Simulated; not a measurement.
# C3H7BFGa: a spread of methods and bases

Aim: run C3H7BFGa under a spread of inputs, and see what each costs and gives.

Computed with an electronic-structure code, Gaussian basis. Level: the settings change from run to run.

### 1 The molecule

The geometry comes from an earlier relaxation with PBE0-D4 in a triple-zeta def2 set; it is a stationary point, not always the lowest conformer.

13 atoms, charge 0, spin multiplicity 1.

Atoms are counted from 1 here; the program's logs count them from 0.

Bond lengths: C1–C2 1.338 Å, C1–H7 1.086 Å, C1–H8 1.086 Å, C2–B3 1.544 Å, C2–H9 1.089 Å, B3–C4 1.560 Å, B3–Ga5 2.103 Å, C4–H10 1.101 Å, C4–H11 1.093 Å, C4–H12 1.094 Å, Ga5–F6 1.778 Å, Ga5–H13 1.572 Å. Angles: C2–C1–H7 121.5°, C2–C1–H8 122.4°, H7–C1–H8 116.1°, C1–C2–B3 121.1°, C1–C2–H9 117.1°, B3–C2–H9 121.2°, C2–B3–C4 122.1°, C2–B3–Ga5 118.0°, C4–B3–Ga5 119.9°, B3–C4–H10 105.6°, B3–C4–H11 114.6°, B3–C4–H12 114.7°, H10–C4–H11 105.2°, H10–C4–H12 106.4°, H11–C4–H12 109.5°, B3–Ga5–F6 113.9°, B3–Ga5–H13 136.3°, F6–Ga5–H13 109.8°.

### 2 r2SCAN/aug-cc-pVDZ

This run has charge +1, multiplicity 2, atoms shaken by 0.08 Å, D3(BJ) dispersion.

Input file in.yaml:

```yaml
crystal:
  periodic: [false, false, false]
  atoms:
    - {symbol: C, position_ang: [-2.099232, -0.463779, 0.073832]}
    - {symbol: C, position_ang: [-1.209882, 0.497377, 0.000307]}
    - {symbol: B, position_ang: [0.194547, 0.057510, 0.043785]}
    - {symbol: C, position_ang: [0.848755, -1.145961, -0.738610]}
    - {symbol: Ga, position_ang: [1.512334, 1.450226, 0.980709]}
    - {symbol: F, position_ang: [1.947045, 2.873026, -0.069418]}
    - {symbol: H, position_ang: [-1.858942, -1.636641, 0.010732]}
    - {symbol: H, position_ang: [-3.182762, -0.333373, 0.261551]}
    - {symbol: H, position_ang: [-1.560884, 1.445930, 0.127449]}
    - {symbol: H, position_ang: [1.311722, -0.845640, -1.533952]}
    - {symbol: H, position_ang: [1.727725, -1.555926, 0.027815]}
    - {symbol: H, position_ang: [0.205223, -1.829475, -0.883148]}
    - {symbol: H, position_ang: [2.176894, 1.643429, 2.530146]}
basis:
  gaussian: {orbitals: aug-cc-pVDZ}
total_charge: 1
magnetization: {spin_polarized: true, initial_magnetization: 1}
hamiltonian: {xc: {name: r2SCAN}, dispersion: d3bj}
```

The run is started by

```
$ dft run in.yaml --threads 2 --pin off --events-out ev --progress --plain --max-ram 32768MiB --backend cpu
```

The program printed:

```text
Warning: the engine holds no damping parameters fitted to this dispersion correction and functional, so the run takes those fitted to r2scan beside the three-body term, which d3bj leaves out (hamiltonian.dispersion, under Limitations)
Functional definition: r2SCAN
  name "r2SCAN"
  cite "Furness, Kaplan, Ning, Perdew & Sun, J. Phys. Chem. Lett. 11, 8208 (2020) doi:10.1021/acs.jpclett.0c02405"
  cite "Furness, Kaplan, Ning, Perdew & Sun, J. Phys. Chem. Lett. 11, 9248 (2020) doi:10.1021/acs.jpclett.0c03077"
  parent r2scan
  parameter k0 = 0.174
  parameter k1 = 0.065
  parameter a1 = 4.9479
  exchange = r2scan_x(k0 = k0, k1 = k1, a1 = a1)
  correlation = r2scan_c
1961 factors; their error is unknown
mean field evaluation 1: about -58948.9622 eV, gradient 8.0e1 eV
mean field evaluation 2: about -58728.3385 eV, gradient 2.0e2 eV
mean field evaluation 4: about -58973.7924 eV, gradient 4.4e1 eV
mean field evaluation 8: about -58981.9693 eV, gradient 1.3e0 eV
mean field evaluation 16: about -58981.9346 eV, gradient 1.2e-2 eV
mean field evaluation 32: about -58981.2873 eV, gradient 2.1e0 eV
mean field -58981.93458476 eV, -2167.5461165987 hartree, gradient 3.0e-5 eV, S^2 0.764124; 1 other end points of the search recorded, 0 dependent functions left out
reference -58981.93461922 eV, -2167.5461178650 hartree; 35, 34 occupied and 179, 180 virtual orbitals, 1961 factors
Total energy: -58982.01387961 eV, -2167.5490306307 hartree
```

Run time: 28 s. Hardware: 2 threads of AMD EPYC 7R13, shared host.

⟨S²⟩ 0.764.

### 3 revPBE0/STO-3G

Options: D3(BJ) dispersion.

Input file in.yaml:

```yaml
crystal:
  periodic: [false, false, false]
  atoms:
    - {symbol: C, position_ang: [-2.152053, -0.521389, -0.004542]}
    - {symbol: C, position_ang: [-1.228599, 0.443796, -0.087081]}
    - {symbol: B, position_ang: [0.278241, 0.115487, -0.015043]}
    - {symbol: C, position_ang: [0.874061, -1.185274, -0.638018]}
    - {symbol: Ga, position_ang: [1.543167, 1.494060, 0.946041]}
    - {symbol: F, position_ang: [1.962644, 2.902995, -0.053284]}
    - {symbol: H, position_ang: [-1.875383, -1.571571, 0.007834]}
    - {symbol: H, position_ang: [-3.212757, -0.306295, 0.088671]}
    - {symbol: H, position_ang: [-1.583312, 1.473341, -0.065594]}
    - {symbol: H, position_ang: [1.374975, -0.866610, -1.565588]}
    - {symbol: H, position_ang: [1.655938, -1.659333, -0.038850]}
    - {symbol: H, position_ang: [0.131950, -1.934407, -0.929054]}
    - {symbol: H, position_ang: [2.231130, 1.615211, 2.354496]}
basis:
  gaussian: {orbitals: STO-3G}
hamiltonian: {xc: {name: revPBE0}, dispersion: d3bj}
```

Launched as before.

The program printed, cut to the lines that bear on the results:

```text
Functional definition: revPBE0
  name "revPBE0"
  cite "Zhang & Yang, Phys. Rev. Lett. 80, 890 (1998) doi:10.1103/PhysRevLett.80.890"
  cite "Adamo & Barone, J. Chem. Phys. 110, 6158 (1999) doi:10.1063/1.478522"
  cite "Perdew, Burke & Ernzerhof, Phys. Rev. Lett. 77, 3865 (1996) doi:10.1103/PhysRevLett.77.3865"
[...]
619 factors; integrals over basis functions are off by at most 1.1e-4 eV
[...]
mean field -58290.00417829 eV, -2142.1181431684 hartree, gradient 2.6e-5 eV, S^2 0.000000; 0 other end points of the search recorded, 0 dependent functions left out
reference -58290.00420458 eV, -2142.1181441345 hartree; 35, 35 occupied and 15, 15 virtual orbitals, 619 factors
Total energy: -58290.56987070 eV, -2142.1389319811 hartree
```

It took 2.3 s on 2 threads of AMD EPYC 7R13, shared host.

### 4 r2SCAN/STO-3G

Options: D3(BJ) dispersion.

Changes to in.yaml since step 3:

```diff
@@ -18,2 +18,2 @@
   gaussian: {orbitals: STO-3G}
-hamiltonian: {xc: {name: revPBE0}, dispersion: d3bj}
+hamiltonian: {xc: {name: r2SCAN}, dispersion: d3bj}
```

Same command.

The program printed, cut to the lines that bear on the results:

```text
Warning: the engine holds no damping parameters fitted to this dispersion correction and functional, so the run takes those fitted to r2scan beside the three-body term, which d3bj leaves out (hamiltonian.dispersion, under Limitations)
Functional definition: r2SCAN
  name "r2SCAN"
  cite "Furness, Kaplan, Ning, Perdew & Sun, J. Phys. Chem. Lett. 11, 8208 (2020) doi:10.1021/acs.jpclett.0c02405"
  cite "Furness, Kaplan, Ning, Perdew & Sun, J. Phys. Chem. Lett. 11, 9248 (2020) doi:10.1021/acs.jpclett.0c03077"
  parent r2scan
[...]
619 factors; integrals over basis functions are off by at most 1.1e-4 eV
[...]
mean field -58293.14664102 eV, -2142.2336265434 hartree, gradient 2.3e-5 eV, S^2 0.000000; 1 other end points of the search recorded, 0 dependent functions left out
reference -58293.14664845 eV, -2142.2336268166 hartree; 35, 35 occupied and 15, 15 virtual orbitals, 619 factors
Total energy: -58293.22515087 eV, -2142.2365117272 hartree
```

Run time: 4.6 s. Hardware: 2 threads of AMD EPYC 7R13, shared host.

### 5 RPA/def2-SVPD

Options: charge +1, multiplicity 2, a grid of angular degree 23, correlated electrons set to outside_noble_gas.

Changes to in.yaml since step 4:

```diff
@@ -17,3 +17,6 @@
 basis:
-  gaussian: {orbitals: STO-3G}
-hamiltonian: {xc: {name: r2SCAN}, dispersion: d3bj}
+  gaussian: {orbitals: def2-SVPD, final_grid: {core_spheres: 8, valence_spheres: 7, degree: 23}}
+total_charge: 1
+magnetization: {spin_polarized: true, initial_magnetization: 1}
+hamiltonian: {xc: {name: r2SCAN}}
+correlation: {method: rpa, electrons: outside_noble_gas}
```

Same command.

The program printed, cut to the lines that bear on the results:

```text
Functional definition: r2SCAN
  name "r2SCAN"
  cite "Furness, Kaplan, Ning, Perdew & Sun, J. Phys. Chem. Lett. 11, 8208 (2020) doi:10.1021/acs.jpclett.0c02405"
  cite "Furness, Kaplan, Ning, Perdew & Sun, J. Phys. Chem. Lett. 11, 9248 (2020) doi:10.1021/acs.jpclett.0c03077"
  parent r2scan
[...]
1942 factors; integrals over basis functions are off by at most 1.2e-3 eV
[...]
mean field -58972.39629185 eV, -2167.1955907997 hartree, gradient 8.1e-6 eV, S^2 0.762551; 1 other end points of the search recorded, 0 dependent functions left out
19 core orbitals not correlated, not the lowest: weight in the atoms' cores, before any rotation towards them, 0.955 or more for the frozen orbitals, at most 0.037 for the correlated occupied ones
reference -58892.49319487 eV, -2164.2592061457 hartree; 16, 15 occupied and 162, 163 virtual orbitals, 1942 factors
Total energy: -58925.51046707 eV, -2165.4725685192 hartree
```

Run time: 25 s. Hardware: 2 threads of AMD EPYC 7R13, shared host; peak memory 0.78 GiB.

⟨S²⟩ 0.763.

### 6 rPW86-PBE/def2-SVPD

Set apart from the defaults: a point charge of -1.00 e beside it, D3(BJ) with three-body dispersion, high accuracy, the search for lower states set to full.

Changes to in.yaml since step 5:

```diff
@@ -17,6 +17,6 @@
 basis:
-  gaussian: {orbitals: def2-SVPD, final_grid: {core_spheres: 8, valence_spheres: 7, degree: 23}}
-total_charge: 1
-magnetization: {spin_polarized: true, initial_magnetization: 1}
-hamiltonian: {xc: {name: r2SCAN}}
-correlation: {method: rpa, electrons: outside_noble_gas}
+  gaussian: {orbitals: def2-SVPD, point_charges: [{charge: -1.00, position_ang: [6.591, 0.953, -0.762]}]}
+hamiltonian: {xc: {name: rPW86-PBE}, dispersion: d3bjatm}
+accuracy: high
+scf: {lower_state_search: full}
+output: {forces: true}
```

The command is unchanged.

The program printed, cut to the lines that bear on the results:

```text
Functional definition: rPW86-PBE
  name "rPW86-PBE"
  cite "Murray, Lee & Langreth, J. Chem. Theory Comput. 5, 2754 (2009) doi:10.1021/ct900365q"
  cite "Perdew, Burke & Ernzerhof, Phys. Rev. Lett. 77, 3865 (1996) doi:10.1103/PhysRevLett.77.3865"
  parent pbe
[...]
3944 factors; integrals over basis functions are off by at most 1.4e-8 eV
[...]
mean field -59020.75206158 eV, -2168.9726325605 hartree, gradient 1.4e-8 eV, S^2 0.000000; 1 other end points of the search recorded, 0 dependent functions left out
[...]
reference -59020.75208118 eV, -2168.9726332807 hartree; 35, 35 occupied and 162, 162 virtual orbitals, 3944 factors
Total energy: -59021.02209843 eV, -2168.9825562316 hartree
Atom 0 at    -2.152053    -0.521389    -0.004542 Å, force    -0.497188    -0.398891     0.047153 eV/Å
Atom 1 at    -1.228599     0.443796    -0.087081 Å, force     0.536908     0.359483    -0.099292 eV/Å
[...]
Atom 3 at     0.874061    -1.185274    -0.638018 Å, force    -0.103596     0.172919     0.160775 eV/Å
Atom 4 at     1.543167     1.494060     0.946041 Å, force     0.180793    -0.735040     0.449781 eV/Å
Atom 5 at     1.962644     2.902995    -0.053284 Å, force    -0.008146     0.816065    -0.521450 eV/Å
Atom 6 at    -1.875383    -1.571571     0.007834 Å, force     0.103023    -0.441200    -0.000746 eV/Å
Atom 7 at    -3.212757    -0.306295     0.088671 Å, force    -0.445835     0.070212     0.045857 eV/Å
Atom 8 at    -1.583312     1.473341    -0.065594 Å, force    -0.133085     0.419788    -0.020820 eV/Å
Atom 9 at     1.374975    -0.866610    -1.565588 Å, force     0.223100     0.105326    -0.292486 eV/Å
Atom 10 at     1.655938    -1.659333    -0.038850 Å, force     0.327784    -0.146579     0.179242 eV/Å
Atom 11 at     0.131950    -1.934407    -0.929054 Å, force    -0.324369    -0.292476    -0.133822 eV/Å
Atom 12 at     2.231130     1.615211     2.354496 Å, force    -0.023171     0.037799     0.162604 eV/Å
Dipole moment:    -0.126744    -0.606835     0.032088 e Å
```

It took 42 s on 2 threads of AMD EPYC 7R13, shared host; peak memory 1.3 GiB.

Largest force 0.968 eV/Å, dipole 2.98 D.

(Part 1 of 2 ends here.)
